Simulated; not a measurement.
# CH4N2Si: single points with varied inputs

How do the results and run time of CH4N2Si respond when the settings are drawn wide?

The runs use an electronic-structure code, Gaussian basis; the settings change from run to run.

**1. The geometry**

An earlier PBE0-D4 in a triple-zeta def2 set relaxation fixed the geometry.

SMILES `C1=N[SiH2]N1`, 8 atoms, charge 0, spin multiplicity 1.

Atoms are counted from 1 here; the program's logs count them from 0.

Bond lengths: C1–N2 1.294 Å, C1–N4 1.388 Å, C1–H5 1.094 Å, N2–Si3 1.761 Å, Si3–N4 1.768 Å, Si3–H6 1.482 Å, Si3–H7 1.483 Å, N4–H8 1.005 Å. Angles: N2–C1–N4 113.0°, N2–C1–H5 125.5°, N4–C1–H5 121.5°, C1–N2–Si3 85.4°, N2–Si3–N4 78.7°, N2–Si3–H6 116.1°, N2–Si3–H7 118.9°, N4–Si3–H6 114.6°, N4–Si3–H7 115.4°, H6–Si3–H7 110.1°, C1–N4–Si3 82.5°, C1–N4–H8 124.1°, Si3–N4–H8 142.9°.

**2. PBE0-DH/cc-pVTZ-DK**

Input file in.yaml:

```yaml
crystal:
  periodic: [false, false, false]
  atoms:
    - {symbol: C, position_ang: [0.215992, -0.676935, -0.906657]}
    - {symbol: N, position_ang: [1.278296, -0.621054, -0.169555]}
    - {symbol: Si, position_ang: [0.344369, 0.473503, 0.845683]}
    - {symbol: N, position_ang: [-0.780620, 0.194880, -0.489373]}
    - {symbol: H, position_ang: [0.085697, -1.314262, -1.786785]}
    - {symbol: H, position_ang: [-0.101800, -0.068814, 2.151238]}
    - {symbol: H, position_ang: [0.806095, 1.873319, 1.005944]}
    - {symbol: H, position_ang: [-1.755930, 0.082263, -0.706195]}
basis:
  gaussian: {orbitals: cc-pVTZ-DK}
hamiltonian: {xc: {name: PBE0-DH}}
output: {forces: true}
```

Started as:

```bash
> dft run in.yaml --threads 2 --pin off --events-out ev --progress --plain --max-ram 4352MiB
```

Log:

```text
Functional definition: PBE0-DH
  name "PBE0-DH"
  cite "Brémond & Adamo, J. Chem. Phys. 135, 024106 (2011) doi:10.1063/1.3604569"
  cite "Perdew, Burke & Ernzerhof, Phys. Rev. Lett. 77, 3865 (1996) doi:10.1103/PhysRevLett.77.3865"
  parameter a = 1/2
  parameter c = 1/8
  exchange = (1 - a)*pbe_x + a*exact_x
  correlation = (1 - c)*pbe_c + c*(mp2_os + mp2_ss)
1043 factors; integrals over basis functions are off by at most 1.0e-3 eV
mean field evaluation 1: about -11962.7926 eV, gradient 5.1e1 eV
mean field evaluation 2: about -11962.9591 eV, gradient 5.1e1 eV
mean field evaluation 4: about -11968.0117 eV, gradient 6.6e0 eV
mean field evaluation 8: about -11968.1070 eV, gradient 3.5e-1 eV
mean field evaluation 16: about -11968.1073 eV, gradient 1.8e-4 eV
mean field -11968.10733613 eV, -439.8198323282 hartree, gradient 3.1e-6 eV, S^2 0.000000; 0 other end points of the search recorded, 0 dependent functions left out
8 core orbitals not correlated: weight in the atoms' cores, before any rotation towards them, 1.000 or more for the frozen orbitals, at most 0.000 for the correlated occupied ones
reference -11968.10735477 eV, -439.8198330134 hartree; 11, 11 occupied and 161, 161 virtual orbitals, 1043 factors
second order -22.88308494 eV of doubles, -0.00000000 eV of singles
the calculation of the forces begins
Total energy: -11970.96774039 eV, -439.9249502460 hartree
Relativity: scalar
Atom 0 at     0.215992    -0.676935    -0.906657 Å, force     0.044720    -0.019656     0.012219 eV/Å
Atom 1 at     1.278296    -0.621054    -0.169555 Å, force    -0.187443    -0.018789    -0.140776 eV/Å
Atom 2 at     0.344369     0.473503     0.845683 Å, force    -0.028400     0.051978     0.065045 eV/Å
Atom 3 at    -0.780620     0.194880    -0.489373 Å, force    -0.066150    -0.081006    -0.071029 eV/Å
Atom 4 at     0.085697    -1.314262    -1.786785 Å, force     0.027903     0.100901     0.142057 eV/Å
Atom 5 at    -0.101800    -0.068814     2.151238 Å, force     0.024268     0.026404    -0.051853 eV/Å
Atom 6 at     0.806095     1.873319     1.005944 Å, force    -0.019371    -0.063190    -0.000810 eV/Å
Atom 7 at    -1.755930     0.082263    -0.706195 Å, force     0.204473     0.003360     0.045147 eV/Å
Dipole moment:    -0.607907     0.110913    -0.011393 e Å
```

It took 9 s on 2 threads of Arm Neoverse V2, shared host; peak memory 0.56 GiB.

Largest force 0.235 eV/Å, dipole 2.97 D.

**3. B97/x2c-TZVPPall**

Set apart from the defaults: multiplicity 3.

in.yaml, as its differences from that of step 2:

```diff
@@ -12,4 +12,4 @@
 basis:
-  gaussian: {orbitals: cc-pVTZ-DK}
-hamiltonian: {xc: {name: PBE0-DH}}
-output: {forces: true}
+  gaussian: {orbitals: x2c-TZVPPall}
+magnetization: {spin_polarized: true, initial_magnetization: 2}
+hamiltonian: {xc: {name: B97}}
```

The command is unchanged.

Log:

```text
Functional definition: B97
  name "B97"
  cite "Becke, J. Chem. Phys. 107, 8554 (1997) doi:10.1063/1.475007"
  parameter cx = 0.1943
  parameter cx0 = 0.8094
  parameter cx1 = 0.5073
  parameter cx2 = 0.7481
  parameter css0 = 0.1737
  parameter css1 = 2.3487
  parameter css2 = -2.4868
  parameter cos0 = 0.9454
  parameter cos1 = 0.7471
  parameter cos2 = -4.5961
  exchange = spin_sum(e_x_unif_s*poly(b97_u_x, cx0, cx1, cx2)) + cx*exact_x
  correlation = spin_sum(e_c_pw_same_spin*poly(b97_u_same, css0, css1, css2))
      + integral(e_c_pw_opposite_spin*poly(b97_u_opposite, cos0, cos1, cos2))
1028 factors; their error is unknown
mean field evaluation 1: about -11952.1070 eV, gradient 6.1e1 eV
mean field evaluation 2: about -11743.4978 eV, gradient 1.7e2 eV
mean field evaluation 4: about -11965.7881 eV, gradient 3.8e1 eV
mean field evaluation 8: about -11972.9386 eV, gradient 2.2e-1 eV
mean field evaluation 16: about -11972.9509 eV, gradient 5.8e-3 eV
mean field evaluation 32: about -11970.0539 eV, gradient 1.7e1 eV
mean field -11972.95087574 eV, -439.9978291260 hartree, gradient 1.7e-5 eV, S^2 2.009907; 5 other end points of the search recorded, 0 dependent functions left out
reference -11972.95090142 eV, -439.9978300696 hartree; 20, 18 occupied and 171, 173 virtual orbitals, 1028 factors
Total energy: -11972.95090142 eV, -439.9978300696 hartree
Relativity: scalar
```

It took 16 s on 2 threads of Arm Neoverse V2, shared host; peak memory 0.55 GiB.

⟨S²⟩ 2.010.

**4. RPA/def2-SVPD**

in.yaml, as its differences from that of step 3:

```diff
@@ -12,4 +12,4 @@
 basis:
-  gaussian: {orbitals: x2c-TZVPPall}
-magnetization: {spin_polarized: true, initial_magnetization: 2}
-hamiltonian: {xc: {name: B97}}
+  gaussian: {orbitals: def2-SVPD}
+hamiltonian: {xc: {name: HF}}
+correlation: {method: rpa}
```

Launched as before.

Log:

```text
Functional definition: HF
  name "HF"
  cite "Fock, Z. Phys. 61, 126 (1930) doi:10.1007/BF01340294"
  parent pbe
  exchange = exact_x
  correlation = 0
1138 factors; integrals over basis functions are off by at most 9.8e-4 eV
mean field evaluation 1: about -11910.0748 eV, gradient 3.7e1 eV
mean field evaluation 2: about -11910.3165 eV, gradient 3.7e1 eV
mean field evaluation 4: about -11913.6177 eV, gradient 3.9e0 eV
mean field evaluation 8: about -11913.6797 eV, gradient 3.9e-1 eV
mean field -11913.68127349 eV, -437.8197114176 hartree, gradient 2.1e-6 eV, S^2 0.000000; 0 other end points of the search recorded, 0 dependent functions left out
8 core orbitals not correlated: weight in the atoms' cores, before any rotation towards them, 1.000 or more for the frozen orbitals, at most 0.000 for the correlated occupied ones
reference -11913.68127349 eV, -437.8197114176 hartree; 11, 11 occupied and 97, 97 virtual orbitals, 1138 factors
Total energy: -11931.30096650 eV, -438.4672231928 hartree
```

Run time: 1.2 s. Hardware: 2 threads of Arm Neoverse V2, shared host.

**5. SPW92/def2-mTZVPP**

in.yaml, as its differences from that of step 4:

```diff
@@ -12,4 +12,4 @@
 basis:
-  gaussian: {orbitals: def2-SVPD}
-hamiltonian: {xc: {name: HF}}
-correlation: {method: rpa}
+  gaussian: {orbitals: def2-mTZVPP}
+hamiltonian: {xc: {name: SPW92}}
+output: {forces: true}
```

Launched as before.

Log:

```text
Functional definition: SPW92
  name "SPW92"
  cite "Dirac, Proc. Camb. Phil. Soc. 26, 376 (1930) doi:10.1017/S0305004100016108"
  cite "Slater, Phys. Rev. 81, 385 (1951) doi:10.1103/PhysRev.81.385"
  cite "Perdew & Wang, Phys. Rev. B 45, 13244 (1992) doi:10.1103/PhysRevB.45.13244"
  exchange = slater_x
  correlation = pw_c
968 factors; their error is unknown
mean field evaluation 1: about -11882.2581 eV, gradient 8.0e1 eV
mean field evaluation 2: about -11796.8539 eV, gradient 1.6e2 eV
mean field evaluation 4: about -11894.2669 eV, gradient 1.9e1 eV
mean field evaluation 8: about -11895.1402 eV, gradient 2.5e-1 eV
mean field evaluation 16: about -11895.1180 eV, gradient 2.6e-4 eV
mean field -11895.11803197 eV, -437.1375248745 hartree, gradient 7.0e-5 eV, S^2 0.000000; 0 other end points of the search recorded, 0 dependent functions left out
the calculation of the forces begins
reference -11895.11806460 eV, -437.1375260734 hartree; 19, 19 occupied and 95, 95 virtual orbitals, 968 factors
Total energy: -11895.11806460 eV, -437.1375260734 hartree
Atom 0 at     0.215992    -0.676935    -0.906657 Å, force    -0.221365     0.217044     0.094474 eV/Å
Atom 1 at     1.278296    -0.621054    -0.169555 Å, force     0.287536    -0.056805     0.118147 eV/Å
Atom 2 at     0.344369     0.473503     0.845683 Å, force     0.061773     0.064379     0.108850 eV/Å
Atom 3 at    -0.780620     0.194880    -0.489373 Å, force     0.518662    -0.059370    -0.048659 eV/Å
Atom 4 at     0.085697    -1.314262    -1.786785 Å, force    -0.052629    -0.215506    -0.304161 eV/Å
Atom 5 at    -0.101800    -0.068814     2.151238 Å, force    -0.066760    -0.097668     0.134878 eV/Å
Atom 6 at     0.806095     1.873319     1.005944 Å, force     0.056742     0.179199    -0.007273 eV/Å
Atom 7 at    -1.755930     0.082263    -0.706195 Å, force    -0.583960    -0.031273    -0.096257 eV/Å
Dipole moment:    -0.619354     0.136982     0.015991 e Å
```

It took 0.85 s on 2 threads of Arm Neoverse V2, shared host.

Largest force 0.593 eV/Å, dipole 3.05 D.

**6. LC-wPBE/def2-SVP**

Set apart from the defaults: atoms shaken by 0.03 Å, the search for lower states set to full.

Input file in.yaml:

```yaml
crystal:
  periodic: [false, false, false]
  atoms:
    - {symbol: C, position_ang: [0.197039, -0.696106, -0.892775]}
    - {symbol: N, position_ang: [1.274895, -0.637824, -0.142921]}
    - {symbol: Si, position_ang: [0.316381, 0.424207, 0.823504]}
    - {symbol: N, position_ang: [-0.713432, 0.200723, -0.548224]}
    - {symbol: H, position_ang: [0.071863, -1.271080, -1.776995]}
    - {symbol: H, position_ang: [-0.104679, -0.075983, 2.163524]}
    - {symbol: H, position_ang: [0.811384, 1.894567, 1.076283]}
    - {symbol: H, position_ang: [-1.769479, 0.065479, -0.716718]}
basis:
  gaussian: {orbitals: def2-SVP}
hamiltonian: {xc: {name: LC-wPBE}}
scf: {lower_state_search: full}
output: {forces: true}
```

Same command.

Log:

```text
Functional definition: LC-wPBE
  name "LC-wPBE"
  cite "Vydrov & Scuseria, J. Chem. Phys. 125, 234109 (2006) doi:10.1063/1.2409292"
  cite "Heyd & Scuseria, J. Chem. Phys. 120, 7274 (2004) doi:10.1063/1.1668634"
  cite "Ernzerhof & Perdew, J. Chem. Phys. 109, 3313 (1998) doi:10.1063/1.476928"
  cite "Perdew, Burke & Ernzerhof, Phys. Rev. Lett. 77, 3865 (1996) doi:10.1103/PhysRevLett.77.3865"
  parent pbe
  parameter omega = 0.4/bohr
  exchange = pbe_x_sr(omega) + exact_x_lr(omega)
  correlation = pbe_c
930 factors; their error is unknown
316 factors; integrals over basis functions are off by at most 1.4e-5 eV
mean field evaluation 1: about -11943.1035 eV, gradient 4.8e1 eV
mean field evaluation 2: about -11943.7322 eV, gradient 4.6e1 eV
mean field evaluation 4: about -11948.0208 eV, gradient 2.8e0 eV
mean field evaluation 8: about -11948.0383 eV, gradient 7.4e-2 eV
mean field evaluation 16: about -11947.9668 eV, gradient 3.8e-5 eV
mean field -11947.96683814 eV, -439.0796826790 hartree, gradient 3.8e-5 eV, S^2 0.000000; 0 other end points of the search recorded, 0 dependent functions left out
the calculation of the forces begins
reference -11947.96683815 eV, -439.0796826792 hartree; 19, 19 occupied and 61, 61 virtual orbitals, 930 factors
Total energy: -11947.96683815 eV, -439.0796826792 hartree
Atom 0 at     0.197039    -0.696106    -0.892775 Å, force     3.386936    -0.624272     0.188637 eV/Å
Atom 1 at     1.274895    -0.637824    -0.142921 Å, force    -0.521807    -0.973589    -0.958739 eV/Å
Atom 2 at     0.316381     0.424207     0.823504 Å, force     1.388003     2.469069     2.265057 eV/Å
Atom 3 at    -0.713432     0.200723    -0.548224 Å, force    -5.947712     1.285833     0.059155 eV/Å
Atom 4 at     0.071863    -1.271080    -1.776995 Å, force    -0.065163    -1.202542    -1.154262 eV/Å
Atom 5 at    -0.104679    -0.075983     2.163524 Å, force    -0.230199    -0.121058    -0.255089 eV/Å
Atom 6 at     0.811384     1.894567     1.076283 Å, force    -0.453356    -1.212420    -0.331682 eV/Å
Atom 7 at    -1.769479     0.065479    -0.716718 Å, force     2.443298     0.378979     0.186923 eV/Å
Dipole moment:    -0.736176     0.054092    -0.056389 e Å
```

Run time: 1.2 s. Hardware: 2 threads of Arm Neoverse V2, shared host.

Largest force 6.085 eV/Å, dipole 3.56 D.

**7. wB97X-V/pcseg-2**

Set apart from the defaults: atoms shaken by 0.15 Å, the search for lower states set to off.

Input file in.yaml:

```yaml
crystal:
  periodic: [false, false, false]
  atoms:
    - {symbol: C, position_ang: [0.303480, -0.677254, -0.736454]}
    - {symbol: N, position_ang: [1.354309, -0.673279, -0.251787]}
    - {symbol: Si, position_ang: [0.266796, 0.536042, 1.051636]}
    - {symbol: N, position_ang: [-0.703585, 0.463098, -0.626716]}
    - {symbol: H, position_ang: [-0.154539, -1.118975, -1.536644]}
    - {symbol: H, position_ang: [-0.187230, -0.285185, 2.060362]}
    - {symbol: H, position_ang: [0.782096, 1.833670, 1.141721]}
    - {symbol: H, position_ang: [-1.711912, 0.476443, -0.475313]}
basis:
  gaussian: {orbitals: pcseg-2}
hamiltonian: {xc: {name: wB97X-V}}
scf: {lower_state_search: off}
output: {forces: true}
```

The command is unchanged.

Log:

```text
Functional definition: wB97X-V
  name "wB97X-V"
  cite "Mardirossian & Head-Gordon, Phys. Chem. Chem. Phys. 16, 9904 (2014) doi:10.1039/C3CP54374A"
  cite "Becke, J. Chem. Phys. 107, 8554 (1997) doi:10.1063/1.475007"
  cite "Vydrov & Van Voorhis, J. Chem. Phys. 133, 244103 (2010) doi:10.1063/1.3521275"
  parameter omega = 0.3/bohr
  parameter cx = 0.167
  parameter cx1 = 0.603
  parameter cx2 = 1.194
  parameter css0 = 0.556
  parameter css1 = -0.257
  parameter cos0 = 1.219
  parameter cos1 = -1.850
  parameter b = 6.0
  parameter c = 0.01
  exchange = spin_sum(e_x_unif_sr(omega)*poly(b97_u_x, 1 - cx, cx1, cx2)) + cx*exact_x_sr(omega) + exact_x_lr(omega)
  correlation = spin_sum(e_c_pw_same_spin*poly(b97_u_same, css0, css1))
      + integral(e_c_pw_opposite_spin*poly(b97_u_opposite, cos0, cos1)) + vv10(b, c)
these checks for a lower state are left out or cut short: stability, starts, cluster_reference, orbital_swaps, neighbouring_geometries, increment
930 factors; their error is unknown
228 factors; integrals over basis functions are off by at most 2.4e-5 eV
mean field evaluation 1: about -11948.4597 eV, gradient 5.8e1 eV
mean field evaluation 2: about -11947.4375 eV, gradient 6.2e1 eV
mean field evaluation 4: about -11955.7458 eV, gradient 1.9e0 eV
mean field evaluation 8: about -11955.7573 eV, gradient 8.8e-2 eV
mean field evaluation 16: about -11955.7514 eV, gradient 8.2e-5 eV
mean field -11955.75142410 eV, -439.3657609362 hartree, gradient 3.5e-6 eV, S^2 0.000000; 0 other end points of the search recorded, 0 dependent functions left out
the calculation of the forces begins
reference -11955.75142180 eV, -439.3657608517 hartree; 19, 19 occupied and 161, 161 virtual orbitals, 930 factors
Total energy: -11955.75142180 eV, -439.3657608517 hartree
Atom 0 at     0.303480    -0.677254    -0.736454 Å, force    -9.732764     1.653814    -5.350917 eV/Å
Atom 1 at     1.354309    -0.673279    -0.251787 Å, force     6.598305     1.625798     7.151554 eV/Å
Atom 2 at     0.266796     0.536042     1.051636 Å, force     0.800527    -0.921969    -6.871481 eV/Å
Atom 3 at    -0.703585     0.463098    -0.626716 Å, force     2.282014     1.192598     5.063584 eV/Å
Atom 4 at    -0.154539    -1.118975    -1.536644 Å, force    -0.081763    -3.009939    -2.478977 eV/Å
Atom 5 at    -0.187230    -0.285185     2.060362 Å, force    -0.649942    -0.966594     1.903757 eV/Å
Atom 6 at     0.782096     1.833670     1.141721 Å, force     0.712814     1.490612     1.118554 eV/Å
Atom 7 at    -1.711912     0.476443    -0.475313 Å, force     0.070810    -1.064319    -0.536074 eV/Å
Dipole moment:    -0.555207     0.179364     0.575993 e Å
Checks for a lower state left out: stability, starts, cluster_reference, orbital_swaps, neighbouring_geometries, increment
```

Wall time 6 s (2 threads of Arm Neoverse V2, shared host).

Largest force 11.229 eV/Å, dipole 3.94 D.

**8. PBE0/aug-cc-pVTZ**

This run has a point charge of 0.50 e beside it, D3(BJ) with three-body dispersion.

Input file in.yaml:

```yaml
crystal:
  periodic: [false, false, false]
  atoms:
    - {symbol: C, position_ang: [0.215992, -0.676935, -0.906657]}
    - {symbol: N, position_ang: [1.278296, -0.621054, -0.169555]}
    - {symbol: Si, position_ang: [0.344369, 0.473503, 0.845683]}
    - {symbol: N, position_ang: [-0.780620, 0.194880, -0.489373]}
    - {symbol: H, position_ang: [0.085697, -1.314262, -1.786785]}
    - {symbol: H, position_ang: [-0.101800, -0.068814, 2.151238]}
    - {symbol: H, position_ang: [0.806095, 1.873319, 1.005944]}
    - {symbol: H, position_ang: [-1.755930, 0.082263, -0.706195]}
basis:
  gaussian: {orbitals: aug-cc-pVTZ, point_charges: [{charge: 0.50, position_ang: [4.595, -0.612, -0.410]}]}
hamiltonian: {xc: {name: PBE0}, dispersion: d3bjatm}
output: {forces: true}
```

Launched as before.

Log:

```text
Functional definition: PBE0
  name "PBE0"
  cite "Adamo & Barone, J. Chem. Phys. 110, 6158 (1999) doi:10.1063/1.478522"
  cite "Perdew, Burke & Ernzerhof, Phys. Rev. Lett. 77, 3865 (1996) doi:10.1103/PhysRevLett.77.3865"
  parent pbe
  parameter a = 0.25
  parameter kappa = 0.804
  parameter beta = 0.06672455060314922
  exchange = (1 - a)*pbe_x(kappa = kappa, mu = beta*pi^2/3) + a*exact_x
  correlation = pbe_c(beta = beta)
1217 factors; their error is unknown
mean field evaluation 1: about -11944.1361 eV, gradient 6.8e1 eV
mean field evaluation 2: about -11924.5637 eV, gradient 1.1e2 eV
mean field evaluation 4: about -11953.0810 eV, gradient 1.5e1 eV
mean field evaluation 8: about -11953.4922 eV, gradient 1.3e-1 eV
mean field evaluation 16: about -11953.5199 eV, gradient 7.7e-5 eV
mean field -11953.51992007 eV, -439.2837546757 hartree, gradient 7.7e-5 eV, S^2 0.000000; 0 other end points of the search recorded, 0 dependent functions left out
the calculation of the forces begins
reference -11953.51996108 eV, -439.2837561830 hartree; 19, 19 occupied and 261, 261 virtual orbitals, 1217 factors
Total energy: -11953.65387986 eV, -439.2886776074 hartree
Atom 0 at     0.215992    -0.676935    -0.906657 Å, force    -0.424336     0.025662    -0.316482 eV/Å
Atom 1 at     1.278296    -0.621054    -0.169555 Å, force     0.525017     0.011362     0.007097 eV/Å
Atom 2 at     0.344369     0.473503     0.845683 Å, force    -0.223202     0.256073     0.384330 eV/Å
Atom 3 at    -0.780620     0.194880    -0.489373 Å, force     0.285259    -0.293645    -0.097938 eV/Å
Atom 4 at     0.085697    -1.314262    -1.786785 Å, force    -0.000861     0.028968     0.054530 eV/Å
Atom 5 at    -0.101800    -0.068814     2.151238 Å, force     0.018807    -0.029641     0.003946 eV/Å
Atom 6 at     0.806095     1.873319     1.005944 Å, force     0.059667     0.022674    -0.027193 eV/Å
Atom 7 at    -1.755930     0.082263    -0.706195 Å, force     0.015631     0.012915    -0.010943 eV/Å
Dipole moment:    -0.815916     0.157754     0.014877 e Å
```

It took 7 s on 2 threads of Arm Neoverse V2, shared host; peak memory 0.81 GiB.

Largest force 0.530 eV/Å, dipole 3.99 D.

**9. PBE/x2c-TZVPPall**

Set apart from the defaults: atoms shaken by 0.08 Å, D3(BJ) dispersion, the search for lower states set to light.

Input file in.yaml:

```yaml
crystal:
  periodic: [false, false, false]
  atoms:
    - {symbol: C, position_ang: [0.405874, -0.742219, -0.822915]}
    - {symbol: N, position_ang: [1.381925, -0.648003, -0.270054]}
    - {symbol: Si, position_ang: [0.294884, 0.406882, 0.912516]}
    - {symbol: N, position_ang: [-0.643198, 0.169281, -0.492001]}
    - {symbol: H, position_ang: [0.149005, -1.381607, -1.856914]}
    - {symbol: H, position_ang: [-0.161179, -0.170936, 2.296547]}
    - {symbol: H, position_ang: [0.890891, 1.753838, 0.944419]}
    - {symbol: H, position_ang: [-1.790340, 0.088619, -0.819224]}
basis:
  gaussian: {orbitals: x2c-TZVPPall}
hamiltonian: {xc: {name: PBE}, dispersion: d3bj}
scf: {lower_state_search: light}
```

Launched as before.

Log:

```text
Functional definition: PBE
  name "PBE"
  cite "Perdew, Burke & Ernzerhof, Phys. Rev. Lett. 77, 3865 (1996) doi:10.1103/PhysRevLett.77.3865"
  parent pbe
  parameter kappa = 0.804
  parameter beta = 0.06672455060314922
  exchange = pbe_x(kappa = kappa, mu = beta*pi^2/3)
  correlation = pbe_c(beta = beta)
1028 factors; their error is unknown
mean field evaluation 1: about -11953.3450 eV, gradient 8.6e1 eV
mean field evaluation 2: about -11795.0257 eV, gradient 2.1e2 eV
mean field evaluation 4: about -11964.9795 eV, gradient 4.3e1 eV
mean field evaluation 8: about -11968.6807 eV, gradient 3.2e-1 eV
mean field evaluation 16: about -11968.6585 eV, gradient 2.0e-4 eV
mean field -11968.65847895 eV, -439.8400864533 hartree, gradient 2.7e-5 eV, S^2 0.000000; 0 other end points of the search recorded, 0 dependent functions left out
reference -11968.65851722 eV, -439.8400878597 hartree; 19, 19 occupied and 172, 172 virtual orbitals, 1028 factors
Total energy: -11968.81296764 eV, -439.8457638079 hartree
Relativity: scalar
```

Run time: 1.6 s. Hardware: 2 threads of Arm Neoverse V2, shared host.

**10. All runs side by side**

```csv
level,charge,multiplicity,geometry,functions,energy (eV),time
PBE0-DH/cc-pVTZ-DK,0,1,relaxed,180,-11970.968,9 s
B97/x2c-TZVPPall,0,3,relaxed,191,-11972.951,16 s
RPA/def2-SVPD,0,1,relaxed,116,-11931.301,1.2 s
SPW92/def2-mTZVPP,0,1,relaxed,114,-11895.118,0.85 s
LC-wPBE/def2-SVP,0,1,shaken,80,-11947.967,1.2 s
wB97X-V/pcseg-2,0,1,shaken,180,-11955.751,6 s
PBE0/aug-cc-pVTZ,0,1,"relaxed, point charge",280,-11953.654,7 s
PBE/x2c-TZVPPall,0,1,shaken,191,-11968.813,1.6 s
```

**11. What came out**

| quantity | value |
| --- | --- |
| runs | 8 |
| quickest | SPW92/def2-mTZVPP, 0.85 s |
| slowest | B97/x2c-TZVPPall, 16 s |
| spread of total energies, same state and geometry | 75.8 eV |
| dipole, same state and geometry | 2.97 to 3.05 D |

What this shows: B97/x2c-TZVPPall took 18 times as long as SPW92/def2-mTZVPP. The jobs differ in tasks and options as well as level. Total energies at one charge and spin differ by 76 eV between levels, so only differences within one level mean anything. Some of these runs are scalar-relativistic and others not, which shifts the totals of all-electron atoms past neon by eV; core potentials, where a basis has them, take the core out of the total altogether. At the PBE0-D4/def2-TZVP geometry and in the same state, runs without warnings or point charges leave forces up to 0.59 eV/Å (SPW92/def2-mTZVPP), against 11.2 eV/Å where the atoms were moved.
